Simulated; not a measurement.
**YGa2: stress in a strained cell**

YGa2 is deformed so: equal xx and yy strain of +2 %. What stress and forces result, by LAPW, PAW and all-electron datasets made for the crystal?

Method: DFT LDA, scalar-relativistic.

## 1. The starting structure

Symmetry: P6/mmm, No. 191, hexagonal system. Conventional cell: a = 4.211 Å, b = 4.211 Å, c = 4.112 Å, α = 90.00°, β = 90.00°, γ = 120.00°. Y (site symmetry 6/mmm) has 12 Ga at 3.18 Å in its first shell of neighbours. Ga (site symmetry -6m2) has 3 Ga at 2.43 Å in its first shell of neighbours.

As a file:

```cif
data_structure
_symmetry_space_group_name_H-M 'P 1'
_symmetry_Int_Tables_number 1
_cell_length_a 4.2110
_cell_length_b 4.2110
_cell_length_c 4.1120
_cell_angle_alpha 90.000
_cell_angle_beta 90.000
_cell_angle_gamma 120.000
_cell_volume 63.15
loop_
_atom_site_label
_atom_site_type_symbol
_atom_site_fract_x
_atom_site_fract_y
_atom_site_fract_z
_atom_site_occupancy
Y1 Y 0.00000 0.00000 0.00000 1
Ga1 Ga 0.33333 0.66667 0.50000 1
Ga2 Ga 0.66667 0.33333 0.50000 1
```

Atoms are numbered in the order of the input: Y1, Ga2, Ga3.

## 2. The deformed structure

Space group P6/mmm before, P6/mmm after.

## 3. All-electron LAPW

Contents of input.yaml:

```yaml
crystal:
  lattice:
    - [4.2952186858, 0.0, 0.0]
    - [-2.1476093429, 3.7197684968, 0.0]
    - [0.0, 0.0, 4.112]
  atoms:
    - { symbol: "Y", position: [0.0, 0.0, 0.0] }
    - { symbol: Ga, position: [0.3333333333, 0.6666666667, 0.5] }
    - { symbol: Ga, position: [0.6666666667, 0.3333333333, 0.5] }
kpoints:
  mp_grid: { grid: [11, 11, 10] }
  band_path:
    path:
      - [0.0, 0.0, 0.0]
      - [0.5, 0.0, 0.0]
      - [0.3333333333, 0.3333333333, 0.0]
      - [0.0, 0.0, 0.0]
      - [0.0, 0.0, 0.5]
      - [0.5, 0.0, 0.5]
      - [0.3333333333, 0.3333333333, 0.5]
      - [0.0, 0.0, 0.5]
      - [0.5, 0.0, 0.5]
    npoints: 5
scf:
  occupations: { method: fermi_dirac, width: 0.03 }
hamiltonian:
  xc: lda
  pseudopotentials: { kind: all_electron, lapw: { basis_error: 0.001 } }
output:
  forces: true
  stress: true
  eigenvalues: true
```

On the command line:

```console
$ dft run input.yaml --threads 1 --pin off --max-ram 4096MiB --backend cpu --events-out ev --progress --plain --runs-dir out
```

Standard output, shortened:

```text
LAPW: plane waves up to 9.061 Å⁻¹, error target 1.0e-3 eV per atom; small_component_spin mean_spin; Ga in spheres of 1.240 Å, 21 of its electrons in bands, Dirac shells []; Y in spheres of 1.240 Å, 29 of its electrons in bands, Dirac shells []
[...]
Pseudopotentials: kind: all_electron
Pseudopotential: Y, LAPW, valence charge 29, Koelling and Harmon's equation, gaussian nucleus
Pseudopotential: Ga, LAPW, valence charge 21, Koelling and Harmon's equation, gaussian nucleus
Functional definition: SPW92
[...]
Crystal: 3 atoms, lattice volume = 65.698 Å³
Basis set: ecut = 312.78247892871957 eV, 827 PW (Γ), exchange–correlation at level 2
Bands: 43, of which v1, the nominal top of the filled ones, is band 36 counted from 1 (35 counted from 0)
Symmetry: 24 space group operations
Space group: P6/mmm (ITA 191), of the structure as read, at distance tolerance 4.0e-5 Å
k-points: 96 of 1210
[...]
SCF iter   1: F=—  HF=-197666.477093 eV  |F-HF|=—  |Δ(HF+E_count)|=         —  Δρ=1.95e-2  dr2=4.54e-1  ethr=6.39e-4  ⟨swp⟩=2.6  Hψ=25205  notcnv=0
[...]
SCF iter   9: F=-197666.203896 eV  HF=-197666.203896 eV  |F-HF|=6.90e-9  |Δ(HF+E_count)|=   1.87e-8  Δρ=9.05e-6  dr2=6.13e-8  ethr=5.57e-10  ⟨swp⟩=2.1  Hψ=11587  notcnv=0
[...]
NSCF: frozen V_eff on 41 k-points
SCF converged after 9 iterations
Free energy (F): -197666.203896 eV
[...]
E sigma→0 (E₀):  -197666.201376 eV
Entropy (-TS):   -0.005041 eV (-1.680 meV/atom)
Fermi energy:    11.743811 eV
[...]
--- Forces (eV/Å), atoms counted from 1 ---
  atom   1  Y     -0.00000000    -0.00000000     0.00000000
  atom   2  Ga     0.00000000    -0.00000000     0.00000000
  atom   3  Ga     0.00000000     0.00000000     0.00000000
[...]
--- Stress (GPa, compression-positive) ---
       -9.843418       0.000000       0.000000
        0.000000      -9.843418       0.000000
        0.000000       0.000000      -5.555812
  P = ⅓ Tr σ = -8.4142 GPa (-84.142 kbar)
--- Band table (eV; the first three rows and the last of 96) ---
[...]
```

It took 85 s on 1 thread of Arm Neoverse V1, shared host; peak memory 0.73 GiB.

Read from it: pressure -8.41 GPa; no gap.

## 4. PAW on the default files

Contents of input.yaml:

```yaml
crystal:
  lattice:
    - [4.2952186858, 0.0, 0.0]
    - [-2.1476093429, 3.7197684968, 0.0]
    - [0.0, 0.0, 4.112]
  atoms:
    - { symbol: "Y", position: [0.0, 0.0, 0.0] }
    - { symbol: Ga, position: [0.3333333333, 0.6666666667, 0.5] }
    - { symbol: Ga, position: [0.6666666667, 0.3333333333, 0.5] }
kpoints:
  mp_grid: { grid: [11, 11, 10] }
scf:
  occupations: { method: fermi_dirac, width: 0.03 }
hamiltonian:
  xc: lda
  pseudopotentials: { kind: paw }
output:
  forces: true
  stress: true
  eigenvalues: true
  efg: { contact_densities: true }
  write_density: true
  write_potential: true
  elf: true
  volumetric_format: npy
```

On the command line:

```console
$ dft run input.yaml --threads 1 --pin off --max-ram 4096MiB --backend cpu --events-out ev --progress --plain --runs-dir out
```

Standard output, shortened:

```text
Y: output.efg is read without spin–orbit coupling, which moves field gradients at and beside such atoms by some per cent and up to a factor of two; PAW files take it under magnetization.noncollinear and magnetization.spin_orbit
[...]
Pseudopotentials: kind: paw
Pseudopotential: Y, paw, valence charge 11, recommended cutoff 420 eV (normal)
Pseudopotential: Ga, paw, valence charge 13, recommended cutoff 420 eV (normal)
[... 1 set-up line as earlier in the session ...]
[...]
Crystal: 3 atoms, lattice volume = 65.698 Å³
Basis set: ecut = 420 eV, 1279 PW (Γ)
Bands: 23, of which v1, the nominal top of the filled ones, is band 19 counted from 1 (18 counted from 0)
[... 2 set-up lines as earlier in the session ...]
k-points: 96 of 1210
[...]
  atom   2  Ga     0.00000000    -0.00000000     0.00000000
  atom   3  Ga    -0.00000000     0.00000000     0.00000000
[...]
--- Stress (GPa, compression-positive) ---
       -9.855117       0.000000       0.000000
       -0.000000      -9.855117       0.000000
        0.000000       0.000000      -5.565098
  P = ⅓ Tr σ = -8.4251 GPa (-84.251 kbar)
--- PAW observables at the nuclei: V_zz in 10²¹ V/m², potentials from the cell's mean, atoms counted from 1 ---
  atom   1  Y  V_zz =    +0.668383   η = 0.0000   by run symmetry: allowed
            electrostatic potential = -5715.554357 V   contact ρ = 441920.618338 e/Å³
  atom   2  Ga V_zz =    -0.200027   η = 0.0000   by run symmetry: allowed
            electrostatic potential = -4133.563503 V   contact ρ = 186472.515824 e/Å³
  atom   3  Ga V_zz =    -0.200027   η = 0.0000   by run symmetry: allowed
            electrostatic potential = -4133.563503 V   contact ρ = 186472.515824 e/Å³
--- Band table (eV; the first three rows and the last of 96) ---
[... band rows left out ...]
[...]
```

Wall time 12 s (1 thread of Arm Neoverse V1, shared host); peak memory 0.45 GiB.

Read from it: pressure -8.43 GPa; no gap; Vzz Y1 0.67 (η = 0.00), Ga2 -0.20 (η = 0.00) (10²¹ V/m²).

Density in a lattice plane of the grid's cell (edges 4.30 and 4.30 Å, at 0.500 of the third edge), which holds Ga.

Ten even steps from ' ' (0.07 e/Å³) to '@' (37.41 e/Å³):
```
                                                
                                                
                                                
                  ....                          
              ..--==--..                        
            ::++%%%%==..                        
          ..==%%@@**::                          
          ..--++++::                            
            ......                              
                                                
                                ......          
                              ::++++--..        
                            ::**@@%%==..        
                          ..==%%%%++::          
                          ..--==--..            
                            ....                
                                                
                                                
                                                
                                                
```
Columns run along the first of these edges and rows up along the second, over one cell in 24 and 20 even steps from the bottom left corner. Atoms in the plane (fractional): Ga at (0.33, 0.67), Ga at (0.67, 0.33).

ELF in the same plane.

Ten even steps from ' ' (0.03) to '@' (0.52):
```
::----==**##%%%%%%%%########%%%%%%%%##++==----::
--==++**######****++++++++****######**++==------
==++**####**++++====--====++++**####**++++======
****####**++==--::....::--++++**######**++++++++
##%%##**++==--..      ..--==++**##%%####******##
%%%%##**==--....::..  ..--++**##%%%%%%########%%
@@%%**++--..  ..::..  ::==**##@@@@%%##****####@@
@@%%**++--..        ::==++##@@@@##**++++++**##%%
@@%%**++--..    ..--==**##@@%%##**++++++++++**%%
@@%%**++==------==++**%%@@%%**++==------==++**%%
@@%%**++++++++++**##%%@@##**==--..    ..--++**%%
@@%%##**++++++**##@@@@##++==::        ..--++**%%
@@@@####****##%%@@@@##**==::  ..::..  ..--++**%%
%%%%########%%%%%%##**++--..  ..::....--==**##%%
####******####%%##**++==--..      ..--==++**##%%
**++++++++**######**++++--::....::--==++**####**
========++++**####**++++====--====++++**####**++
--------==++**######****++++++++****######**++==
::::----==++##%%%%%%%%########%%%%%%%%##**==----
::::--==++**##%%@@@@@@@@@@@@@@@@@@%%##**++==--::
```
Columns run along the first of these edges and rows up along the second, over one cell in 24 and 20 even steps from the bottom left corner. Atoms in the plane (fractional): Ga at (0.33, 0.67), Ga at (0.67, 0.33).

Both are smooth fields of the valence electrons: close to the nuclei they are not physical.

Maxima of ELF outside the ion cores: 0.56 between the atoms, 1.4 Å from Ga.

## 5. Datasets made for this crystal

input.yaml: that of step 4 with these lines changed.

```diff
@@ -15,3 +15,3 @@
   xc: lda
-  pseudopotentials: { kind: paw }
+  pseudopotentials: { kind: all_electron, datasets: crystal }
 output:
@@ -21,5 +21 @@
   efg: { contact_densities: true }
-  write_density: true
-  write_potential: true
-  elf: true
-  volumetric_format: npy
```

On the command line:

```console
$ dft run input.yaml --threads 1 --pin off --max-ram 4096MiB --backend cpu --events-out ev --progress --plain --runs-dir out
```

Standard output, shortened:

```text
[...]
Y: output.efg is read without spin–orbit coupling, which moves field gradients at and beside such atoms by some per cent and up to a factor of two; PAW files take it under magnetization.noncollinear and magnetization.spin_orbit
[...]
[... 1 set-up line as earlier in the session ...]
Pseudopotential: Y, paw, valence charge 11, recommended cutoff 280 eV (normal), Koelling and Harmon's equation, gaussian nucleus
Pseudopotential: Ga, paw, valence charge 13, recommended cutoff 280 eV (normal), Koelling and Harmon's equation, gaussian nucleus
[... 1 set-up line as earlier in the session ...]
[...]
Crystal: 3 atoms, lattice volume = 65.698 Å³
Basis set: ecut = 280 eV, 677 PW (Γ)
Bands: 23, of which v1, the nominal top of the filled ones, is band 19 counted from 1 (18 counted from 0)
[... 2 set-up lines as earlier in the session ...]
[...]
       -9.841978       0.000000       0.000000
       -0.000000      -9.841978       0.000000
        0.000000       0.000000      -5.557225
  P = ⅓ Tr σ = -8.4137 GPa (-84.137 kbar)
--- PAW observables at the nuclei: V_zz in 10²¹ V/m², potentials from the cell's mean, atoms counted from 1 ---
  atom   1  Y  V_zz =    +0.672110   η = 0.0000   by run symmetry: allowed
            electrostatic potential = -5711.457466 V   contact ρ = 441980.774656 e/Å³
  atom   2  Ga V_zz =    -0.266002   η = 0.0000   by run symmetry: allowed
            electrostatic potential = -4130.165143 V   contact ρ = 186539.093359 e/Å³
  atom   3  Ga V_zz =    -0.266002   η = 0.0000   by run symmetry: allowed
            electrostatic potential = -4130.165143 V   contact ρ = 186539.093359 e/Å³
--- Band table (eV; the first three rows and the last of 96) ---
  k-point 0: bands = ["-30.9020", "-10.9269", "-10.8736", "-10.8736", "-3.0479", "-2.9852", "-2.9852", "-2.9390", "-2.9390", "-2.8131", "-2.8131", "-2.7086", "-2.7086", "-2.6609", "2.1602", "10.8359", "10.8359", "11.6460", "11.8553", "12.3441"]
[...]
```

It took 21 s on 1 thread of Arm Neoverse V1, shared host; peak memory 0.62 GiB.

This run gives: pressure -8.41 GPa; no gap; Vzz Y1 0.67 (η = 0.00), Ga2 -0.27 (η = 0.00) (10²¹ V/m²).

## 6. Side by side

Stress (GPa, compression positive):

```csv
method,xx,yy,zz,yz,xz,xy
LAPW,-9.84,-9.84,-5.56,0.00,0.00,0.00
PAW,-9.86,-9.86,-5.57,0.00,0.00,0.00
crystal datasets,-9.84,-9.84,-5.56,0.00,0.00,0.00
```

| method | pressure (GPa) | Vzz Y1 (10²¹ V/m²) | Vzz Ga2 (10²¹ V/m²) | SCF cycles, by the record's count |
| --- | --- | --- | --- | --- |
| LAPW | -8.41 | – | – | 9 |
| PAW | -8.43 | 0.67 | -0.20 | 7 |
| crystal datasets | -8.41 | 0.67 | -0.27 | 9 |

## 7. Results

```
                                 quantity                                              value
                                 pressure  LAPW -8.41, PAW -8.43, crystal datasets -8.41 GPa
largest shear or deviatoric stress (LAPW)                                           2.86 GPa
```

In words: The largest part of the stress beyond the pressure is 2.86 GPa in size, in the zz component; the atoms are carried along and not relaxed. No run of the undeformed cell stands beside it, so pressure and stress hold what the given cell had before the change, as far as its symmetry allows. PAW: stress within 0.02 GPa of LAPW. Crystal datasets: stress within 0.01 GPa of LAPW.
